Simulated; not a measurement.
# IrRu3: where the electrons are

For IrRu3 at its listed geometry, this session asks how the density differs from that of free atoms, which states sit where, how expansion changes the bonding charge and how the density follows a moved atom.

Program: an electronic-structure code. Level of theory: DFT PBEsol, scalar-relativistic, plane waves, PAW. These are calculated values, not measurements.

### Step 1. Starting point

The structure is hexagonal, space group P6_3/mmc (No. 194). Conventional cell: a = 5.425 Å, b = 5.425 Å, c = 4.308 Å, α = 90.00°, β = 90.00°, γ = 120.00°. Around Ru (site symmetry mm2) lie 8 Ru at 2.66 to 2.73 Å and 4 Ir at 2.67 to 2.71 Å. Ir (site symmetry -6m2) is surrounded by 12 Ru at 2.67 to 2.71 Å.

As a file:

```
Ru Ir
1.0
     5.42460    0.00000    0.00000
    -2.71230    4.69784    0.00000
     0.00000    0.00000    4.30799
Ru Ir
6 2
Direct
  0.16581 0.33163 0.25000
  0.66837 0.83419 0.25000
  0.16581 0.83419 0.25000
  0.83419 0.66837 0.75000
  0.33163 0.16581 0.75000
  0.83419 0.16581 0.75000
  0.33333 0.66667 0.75000
  0.66667 0.33333 0.25000
```

The structure comes from the Materials Project (structure only).

### Step 2. Ground state at the listed geometry

Input file input.yaml:

```yaml
crystal:
  lattice:
    - [5.4246004795, 0.0, 0.0]
    - [-2.7123002397, 4.6978418206, 0.0]
    - [0.0, 0.0, 4.30798914]
  atoms:
    - { symbol: Ru, position: [0.16581254, 0.33162508, 0.25] }
    - { symbol: Ru, position: [0.66837492, 0.83418746, 0.25] }
    - { symbol: Ru, position: [0.16581254, 0.83418746, 0.25] }
    - { symbol: Ru, position: [0.83418746, 0.66837492, 0.75] }
    - { symbol: Ru, position: [0.33162508, 0.16581254, 0.75] }
    - { symbol: Ru, position: [0.83418746, 0.16581254, 0.75] }
    - { symbol: Ir, position: [0.33333333, 0.66666667, 0.75] }
    - { symbol: Ir, position: [0.66666667, 0.33333333, 0.25] }
basis:
  ecutwfc: 420
  fft_grid_basis: typed
kpoints:
  mp_grid: { grid: [9, 9, 8] }
hamiltonian:
  xc: pbesol
  pseudopotentials: { kind: paw }
scf:
  occupations: { method: gaussian, width: 0.05 }
output:
  forces: true
  stress: true
  eigenvalues: true
  bader: true
  write_density: true
  volumetric_format: npy
  elf: true
```

Launch:

```sh
> dft run input.yaml --threads 2 --pin off --max-ram 4096MiB --backend cpu --events-out ev --progress --plain --runs-dir out
```

Log, cut to the lines that bear on the results:

```text
Warning: RAYON_NUM_THREADS=2 ignored (pool sized by the plan → 2); use --threads N
[...]
Pseudopotentials: kind: paw
Pseudopotential: Ru, paw, valence charge 16, recommended cutoff 420 eV (normal), Ru.paw
Pseudopotential: Ir, paw, valence charge 17, recommended cutoff 420 eV (normal), Ir.paw
Functional definition: PBEsol
[...]
Crystal: 8 atoms, lattice volume = 109.784 Å³
Basis set: ecut = 420 eV, 2109 PW (Γ), exchange–correlation on 80×80×60 points (8 copies of the dense FFT grid, shifted against one another)
Bands: 78, of which v1, the nominal top of the filled ones, is band 65 counted from 1 (64 counted from 0)
Symmetry: 24 space group operations
[...]
  atom   6  Ru    -0.01255879     0.00725082     0.00000000
  atom   7  Ir    -0.00000000    -0.00000000     0.00000000
  atom   8  Ir     0.00000000     0.00000000     0.00000000
[...]
--- Stress (GPa, compression-positive) ---
       -5.203891      -0.000000       0.000000
       -0.000000      -5.203891       0.000000
        0.000000       0.000000      -7.971219
  P = ⅓ Tr σ = -6.1263 GPa (-61.263 kbar)
--- Band table (eV; the first three rows and the last of 60) ---
[...]
--- Bader charges: 8 sites ---
  site symbol  charge [e]  shift [e]
     0     Ru      0.1253     0.0002
     1     Ru      0.1253     0.0002
     2     Ru      0.1253     0.0002
     3     Ru      0.1253     0.0002
     4     Ru      0.1253     0.0002
     5     Ru      0.1253     0.0002
     6     Ir     -0.3759     0.0005
     7     Ir     -0.3759     0.0005
  estimated error of the sums over rays = 6.0e-4 e
```

Run time: 79 s. Hardware: 2 threads of Arm Neoverse N1, shared host; peak memory 0.65 GiB.

### Step 3. The fields of the base run

Density in a lattice plane of the grid's cell (edges 5.42 and 5.42 Å, at 0.250 of the third edge), which holds Ru and Ir.

Ten even steps from ' ' (0.30 e/Å³) to '@' (10.00 e/Å³):
```
      ::==++==--..            ::--++++--..      
    --**%%%%##==..          ::++%%%%##==..      
  ::**@@@@@@##--..        ::**%%@@@@##--..      
..==##@@@@%%++..        ..==##@@@@%%++..        
..==**##**==..          ..==**##**==::          
..::----::..            ..::----::..            
    ..                      ..                  
                                                
                                                
          ......                  ......        
      ::--++==--..            ::==++++--..      
    ::++%%%%##==..          --**%%%%##==..      
  ::**%%@@@@##--..        ::**%%%%%%##--..      
..==##@@@@%%++..        ..==##%%%%%%++::        
..==**####==::          ..==**##**==::          
..::==--::..            ..::----::..            
  ....                    ......                
                                                
                                                
          ......                  ......        
```
Columns run along the first of these edges and rows up along the second, over one cell in 24 and 20 even steps from the bottom left corner. Atoms in the plane (fractional): Ru at (0.17, 0.33), Ru at (0.67, 0.83), Ru at (0.17, 0.83), Ir at (0.67, 0.33).

ELF in the same plane.

Ten even steps from ' ' (0.22) to '@' (0.67):
```
....::**@@@@@@%%++..  ....  ::**%%@@@@%%++..  ::
  --%%@@%%##@@@@**......  ::##@@%%##@@@@**......
::##@@++  --%%%%==......::##@@++  --%%@@==......
++@@%%--::##@@++  ....  ==@@%%--::##@@**........
++@@@@%%@@%%++..  ..  ..++@@@@%%@@%%++..  ..  ..
==##@@@@##--    ..    ..==%%@@@@##--    ....    
..------..    ......    ::----::..    ......    
        ....      ......        ::::......::::..
..........          ........::::::........::::::
::..  ..--==++==--..  ..::::::::--++++++--::::::
..  ::**%%@@@@%%++..  ::::::--**%%@@@@%%++::::::
  ::##@@%%##@@@@++....::..--##@@@@%%@@@@**::::::
..**@@++  --%%%%--  ::::::##@@##::++@@%%==::::..
==@@%%--..##@@++  ..::..++@@@@++==%%@@++..::..  
++@@@@%%@@@@++..  ....::++@@@@@@@@%%++::....    
++%%@@@@##==    ........++##@@@@##==........  ..
::--==--::    ..........::====--::..........    
      ......      ..::::......::::::..    ......
..........          ::::::::::::..        ....::
::::....--++++==::    ::::::    ::==++++--....::
```
Columns run along the first of these edges and rows up along the second, over one cell in 24 and 20 even steps from the bottom left corner. Atoms in the plane (fractional): Ru at (0.17, 0.33), Ru at (0.67, 0.83), Ru at (0.17, 0.83), Ir at (0.67, 0.33).

Both are smooth fields of the valence electrons: close to the nuclei they are not physical.

The reference for the deformation density is the superposition of neutral spherical atoms (taken from a run stopped after its first cycle, not shown).

Deformation density: the crystal less neutral atoms. These are valence pseudo-densities (PAW): inside the atomic spheres they are not the true ones.

Deformation density in a lattice plane of the grid's cell (edges 5.42 and 5.42 Å, at 0.250 of the third edge), which holds Ru and Ir.

Ten even steps from '0' (-199.34 × 10⁻³ e/Å³) to '9' (64.45 × 10⁻³ e/Å³):
```
986432003689985200224689
853454323799853245533799
634524535899634524535899
423444237997424444237997
202542368986314420268986
201234789986432103689986
544578999998654568899987
878999999999888899988999
999998777999999998778899
998764346789998765456789
986432224689986554445789
852465523689865676755789
512434314799756624656898
203443026997546446457997
214542258986446764468986
432234789987545545789986
655578999988766678999998
888999999999888899989999
999998667899999987668999
999763224789998742236799
```
Columns run along the first of these edges and rows up along the second, over one cell in 24 and 20 even steps from the bottom left corner. Atoms in the plane (fractional): Ru at (0.17, 0.33), Ru at (0.67, 0.83), Ru at (0.17, 0.83), Ir at (0.67, 0.33).

*Describe the bonding charge.*

- Ru–Ru (2.66 Å): Δρ is +0.08 e/Å³ at the midpoint.
- Ir–Ru (2.67 Å): Δρ is +0.07 e/Å³ at the midpoint.
- Ru–Ru (2.70 Å): Δρ is +0.07 e/Å³ at the midpoint.
- In all about 0.34 e an atom is rearranged against the free atoms.
- Bader charges: Ru +0.12 and Ir −0.38 e.

*Does the calculation give a gap?*

It is a metal at this level of theory.

### Step 4. Energy-resolved densities and projections

The windows are set from the levels of the base run, in eV from its Fermi level.

input.yaml: that of step 2 with these lines changed.

```diff
@@ -24,9 +24,26 @@
   occupations: { method: gaussian, width: 0.05 }
+  n_extra_bands: 8
 output:
   forces: true
-  stress: true
+  stress: false
   eigenvalues: true
-  bader: true
-  write_density: true
+  bader: false
+  write_density: false
   volumetric_format: npy
-  elf: true
+  band_densities:
+    - { e_range: [-0.25, 0.25] }
+    - { e_range: [-1.2, 0.0] }
+    - { e_range: [0.0, 1.2] }
+    - { e_range: [-9.09, -6.05] }
+    - { e_range: [-6.05, -3.02] }
+  dos:
+    e_range: [-30, 8]
+    de: 0.02
+    method: { smearing: { sigma: 0.03, scheme: gaussian } }
+    projected: { site_lists: { Ir: [Ir], Ru: [Ru] } }
+checkpoint:
+  read: start.run
+  write: ck
+  compress: false
+  write_wavefunctions: false
+  write_every: 100000
```

Launch:

```sh
> dft run input.yaml --threads 2 --pin off --max-ram 4096MiB --backend cpu --events-out ev --progress --plain --runs-dir out
```

Log:

```text
Warning: RAYON_NUM_THREADS=2 ignored (pool sized by the plan → 2); use --threads N
scf.n_extra_bands = 8 over 65 filled bands (N_el = 130.0): the run solves 73 bands
Engine: dft, aarch64-unknown-linux-gnu
Pseudopotentials: kind: paw
Pseudopotential: Ru, paw, valence charge 16, recommended cutoff 420 eV (normal), Ru.paw
Pseudopotential: Ir, paw, valence charge 17, recommended cutoff 420 eV (normal), Ir.paw
Functional definition: PBEsol
  exchange = pbesol_x
  correlation = pbesol_c
Crystal: 8 atoms, lattice volume = 109.784 Å³
Basis set: ecut = 420 eV, 2109 PW (Γ), exchange–correlation on 80×80×60 points (8 copies of the dense FFT grid, shifted against one another)
Bands: 73, of which v1, the nominal top of the filled ones, is band 65 counted from 1 (64 counted from 0)
Symmetry: 24 space group operations
Space group: P63/mmc (ITA 194), of the structure as read, at distance tolerance 4.8e-5 Å
k-points: 60 of 648
Non-local potential: Ru, projectors of the file, l = 0: 3, l = 1: 2, l = 2: 2, l = 3: 1
Non-local potential: Ir, projectors of the file, l = 0: 3, l = 1: 2, l = 2: 2, l = 3: 1
PAW form: soft (Blöchl's): semilocal exchange-correlation on the pseudo side does not see the compensation charge
PAW frozen core: Ru, regenerated for the run's functional, and the local potential with it (the file was generated under x = pbe(κ = 0.804, μ = 0.2195149727645171), c = pbe(β = 0.06672455060314922))
PAW frozen core: Ir, regenerated for the run's functional, and the local potential with it (the file was generated under x = pbe(κ = 0.804, μ = 0.2195149727645171), c = pbe(β = 0.06672455060314922))
PAW one-centre angular grid: Ru, 590 points (default); XC on 64 Gauss nodes
PAW one-centre angular grid: Ir, 590 points (default); XC on 64 Gauss nodes
Initial density: read from a saved state, or passed on in memory by an earlier SCF of this step, an earlier step, the calling program or the single point that the run made first
Stability of the state it starts from, as read at its close in the unpolarized treatment: not read negative (Ritz values of 1 − χ₀K, real part plus size of imaginary part, from 0.98 to 1.9, by its mixing steps under the symmetry group of the SCF that read it)
Initial wavefunctions: pseudopotential atomic-orbital guess
Functional: x = pbesol(κ = 0.804, μ = 0.12345679012345678), c = pbesol(β = 0.046)
iter 1 solved again at ethr=4.74e-8 eV; its pass at ethr=3.10e-3 eV (dr2=6.16e-5 eV) is discarded
SCF iter   1: F=—  HF=-58497.509734 eV  |F-HF|=—  |Δ(HF+E_count)|=         —  Δρ=8.44e-6  dr2=9.34e-8  ethr=4.74e-8  ⟨swp⟩=3.0  Hψ=26254  notcnv=0
preconditioner: auto → Kerker (q_TF=auto, 2.806 Å⁻¹)  [metal: Δε(μ)=0.007 eV  Ē_g=4.455 eV  σ=0.050 eV  W_gap=0.08  n_scr=44 (ndim 8)  ℏωp=28.8 eV  f_vac=0.000  D(μ)=3.97/eV (n_scr^D=26)]
SCF iter   2: F=-58497.509734 eV  HF=-58497.509734 eV  |F-HF|=2.62e-8  |Δ(HF+E_count)|=   1.67e-8  Δρ=5.46e-6  dr2=4.21e-8  ethr=7.18e-11  ⟨swp⟩=5.5  Hψ=15797  notcnv=0
SCF 1 converged in 2 iterations: F = -58497.509734 eV  dr2 = 4.21e-8
NSCF: frozen V_eff on 59 k-points
SCF converged after 2 iterations
Free energy (F): -58497.509734 eV
Harris-Foulkes:  -58497.509734 eV  (|F-HF|=2.62e-8)
Internal energy: -58497.504766 eV  (E = F + TS)
E sigma→0 (E₀):  -58497.507250 eV
Entropy (-TS):   -0.004968 eV (-0.621 meV/atom)
Fermi energy:    24.041945 eV
--- Per-component energies (eV) ---
  E_band       = -506.192340
  E_kinetic    = 4326.656863
  E_local      = -9681.130980  (includes V_loc(G=0)·N_el)
  E_nonlocal   = 2219.335778
  E_hartree    = 3231.121913
  E_xc         = -1669.775289
  E_vxc        = -2031.419623  (∫ρ·V_xc dr)
  E_paw        = -38573.053544  (= ΣΔE_a)
  E_vpaw       = -1801.870552  (= ΣTr[D̂ρ^β])
  E_aug_tail   = -0.001097  (compensation charges beyond the density's cutoff)
  E_ewald      = -18352.708754
  E_core_change = 2.050345  (= ΣΔE_core)
  E_smearing   = -0.004968  (= −TS)
  E_closure    = 0.000000  (closes the sum)
  Σ components = -58497.509734   (vs F -58497.509734, Δ=0.00e0)
--- Forces (eV/Å), atoms counted from 1 ---
  atom   1  Ru     0.00000000     0.01451524     0.00000000
  atom   2  Ru    -0.01257056    -0.00725762     0.00000000
  atom   3  Ru     0.01257056    -0.00725762     0.00000000
  atom   4  Ru    -0.00000000    -0.01451524     0.00000000
  atom   5  Ru     0.01257056     0.00725762     0.00000000
  atom   6  Ru    -0.01257056     0.00725762     0.00000000
  atom   7  Ir     0.00000000    -0.00000000     0.00000000
  atom   8  Ir    -0.00000000     0.00000000     0.00000000
  max |Σ_I F_I| component: 1.73e-18 eV/Å
--- Band table (eV; the first three rows and the last of 60) ---
  k-point 0: bands = ["-68.7335", "-68.7331", "-49.1324", "-49.0207", "-49.0207", "-48.9990", "-48.9553", "-48.9553", "-25.6106", "-25.5979", "-25.5787", "-25.5787", "-25.5658", "-25.5658", "-19.4981", "-19.4776", "-19.3122", "-19.2281", "-19.2281", "-19.2078", "-19.2078", "-19.1701", "-19.1701", "-19.0013", "-18.8616", "-18.8616", "-18.7414", "-18.7414", "-18.7288", "-18.7279", "-18.7183", "-18.7183", "14.9691", "17.0963", "17.3783", "17.3783", "17.4780", "17.8304", "17.9498", "17.9498", "18.1321", "18.1321", "18.2910", "20.4201", "20.4201", "20.8560", "21.0529", "21.0529", "21.1190", "21.5601", "21.5601", "21.6169", "21.6881", "21.7399", "21.7399", "21.7787", "21.7787", "21.8956", "22.2031", "22.2031", "22.3149", "22.3149", "24.6921", "24.9433", "24.9433", "25.1912", "25.1912", "25.2915", "25.6256", "25.6256", "25.6600", "25.6600", "25.6957"]
  k-point 1: bands = ["-68.7334", "-68.7331", "-49.1274", "-49.0182", "-49.0182", "-49.0042", "-48.9578", "-48.9578", "-25.6095", "-25.5981", "-25.5786", "-25.5786", "-25.5667", "-25.5667", "-19.4933", "-19.4794", "-19.2999", "-19.2999", "-19.2904", "-19.1962", "-19.1962", "-19.1176", "-19.1176", "-18.9911", "-18.8518", "-18.8518", "-18.7565", "-18.7423", "-18.7423", "-18.7385", "-18.7170", "-18.7170", "15.1398", "17.0617", "17.4509", "17.4509", "17.5093", "17.5093", "17.5436", "17.5630", "18.6961", "18.6961", "18.8293", "20.2371", "20.2371", "20.3311", "20.8017", "20.8017", "20.9703", "20.9703", "20.9870", "21.1206", "21.6439", "21.6439", "21.8488", "22.1715", "22.1715", "22.5553", "22.5553", "22.9683", "22.9683", "23.0021", "24.0930", "24.9500", "24.9500", "25.1064", "25.1064", "25.2281", "25.4524", "25.4524", "25.5275", "25.6132", "25.6132"]
  k-point 2: bands = ["-68.7334", "-68.7331", "-49.1132", "-49.0189", "-49.0111", "-49.0111", "-48.9649", "-48.9649", "-25.6068", "-25.5985", "-25.5784", "-25.5784", "-25.5691", "-25.5691", "-19.4816", "-19.4780", "-19.3529", "-19.3529", "-19.2548", "-19.2548", "-19.2339", "-19.0135", "-19.0135", "-18.9620", "-18.8367", "-18.8367", "-18.8325", "-18.7687", "-18.7442", "-18.7442", "-18.7167", "-18.7167", "15.6172", "16.9186", "17.2232", "17.2232", "17.5027", "17.6262", "17.6262", "17.7849", "19.1995", "19.1995", "19.3022", "19.3808", "19.3808", "19.4327", "20.8602", "20.8602", "20.8993", "21.0765", "21.0765", "21.3728", "21.4058", "21.4058", "21.9276", "22.3028", "22.3028", "22.8199", "23.0774", "23.0774", "24.3232", "24.3232", "24.4108", "24.4741", "24.4741", "24.6326", "24.9045", "24.9045", "25.3557", "25.3557", "25.4288", "25.5778", "25.5778"]
  k-point 59: bands = ["-68.7332", "-68.7332", "-49.0298", "-49.0298", "-49.0250", "-49.0250", "-48.9880", "-48.9880", "-25.6010", "-25.6010", "-25.5681", "-25.5681", "-25.5679", "-25.5679", "-19.3517", "-19.3517", "-19.3116", "-19.3116", "-19.2818", "-19.2818", "-19.0310", "-19.0310", "-19.0082", "-19.0082", "-18.9019", "-18.9019", "-18.8894", "-18.8894", "-18.7817", "-18.7817", "-18.7809", "-18.7809", "17.8563", "17.8563", "18.4695", "18.4695", "18.5238", "18.5238", "18.7986", "18.7986", "19.5131", "19.5131", "19.6209", "19.6209", "19.7505", "19.7505", "20.1384", "20.1384", "20.4488", "20.4488", "20.5218", "20.5218", "20.5941", "20.5941", "20.8948", "20.8948", "22.1928", "22.1928", "22.2559", "22.2559", "22.3005", "22.3005", "22.5820", "22.5820", "24.7599", "24.7599", "24.7928", "24.7928", "24.8185", "24.8185", "25.0237", "25.0237", "25.5329"]
--- Band densities, each state counted as filled ---
  window                                       electrons  max residual (eV)  cut levels
  e_range: [-0.25, 0.25]                        3.419753             3.5e-4           0
  e_range: [-1.2, 0]                            8.037037             1.9e-6           0
  e_range: [0, 1.2]                            11.842593             1.6e-4           0
  e_range: [-9.09, -6.05]                       7.746914             2.4e-6           0
  e_range: [-6.05, -3.02]                      30.222222             2.1e-6           0
```

Wall time 44 s (2 threads of Arm Neoverse N1, shared host); peak memory 0.7 GiB.

| window (eV from the Fermi level) | what it holds | electrons a cell | main Löwdin character |
| --- | --- | --- | --- |
| −9.1 to −6.0 eV | the lower third of the occupied valence band | 7.75 | Ru 4d (45 %), Ru 5s (20 %) and Ir 5d (20 %) |
| −6.0 to −3.0 eV | the middle third of the occupied valence band | 30.22 | Ru 4d (65 %) and Ir 5d (30 %) |
| −1.2 to 0.0 eV | the filled states just under the Fermi level | 8.04 | Ru 4d (75 %) and Ir 5d (20 %) |
| −0.25 to +0.25 eV | the states at the Fermi level | 3.42 | Ru 4d (80 %) and Ir 5d (20 %) |
| 0.0 to +1.2 eV | the empty states just over the Fermi level | 11.84 | Ru 4d (75 %) and Ir 5d (20 %) |

Density of the states at the Fermi level, scaled to one electron a cell, in a lattice plane of the grid's cell (edges 5.42 and 5.42 Å, at 0.250 of the third edge), which holds Ru and Ir.

Values in 10⁻³ per Å³, 12 rows by 12 columns:
```
 3.86 21.95 46.80 51.91 20.84  4.05  3.92 21.85 53.65 46.44 20.89  3.97
12.25 46.80 74.46 44.94 12.08  4.01 12.08 44.94 74.46 46.80 12.25  3.62
21.87 51.91 44.94 21.16  4.27  4.38 20.11 44.56 53.65 22.91  4.08  4.22
15.11 20.84 12.08  4.27  1.96  4.27 12.08 20.84 15.11  4.65  1.89  4.65
 4.20  4.05  4.01  4.38  4.27  3.76  3.92  4.25  3.94  4.02  3.90  3.68
 1.45  3.92 12.08 20.11 12.08  3.92  1.45  3.32 10.82 16.68 10.82  3.32
 4.20 21.85 44.94 44.56 20.84  4.25  3.32 16.69 28.66 28.96 16.25  3.44
15.11 53.65 74.46 53.65 15.11  3.94 10.82 28.66 29.37 28.66 10.82  3.94
21.87 46.44 46.80 22.91  4.65  4.02 16.68 28.96 28.66 17.01  3.90  4.70
12.25 20.89 12.25  4.08  1.89  3.90 10.82 16.25 10.82  3.90  1.89  4.08
 3.86  3.97  3.62  4.22  4.65  3.68  3.32  3.44  3.94  4.70  4.08  3.39
 1.56  3.86 12.25 21.87 15.11  4.20  1.45  4.20 15.11 21.87 12.25  3.86
```
Columns run along the first of these edges and rows up along the second, over one cell in 12 and 12 even steps from the bottom left corner. Atoms in the plane (fractional): Ru at (0.17, 0.33), Ru at (0.67, 0.83), Ru at (0.17, 0.83), Ir at (0.67, 0.33).

Projected on a minimal set of atomic orbitals (Löwdin), they are Ru 4d (80 %) and Ir 5d (20 %). In space (atomic cells sized by Bader volumes) the density divides as Ru about 80 % and Ir about 20 %. 

(Part 1 of 3 ends here.)
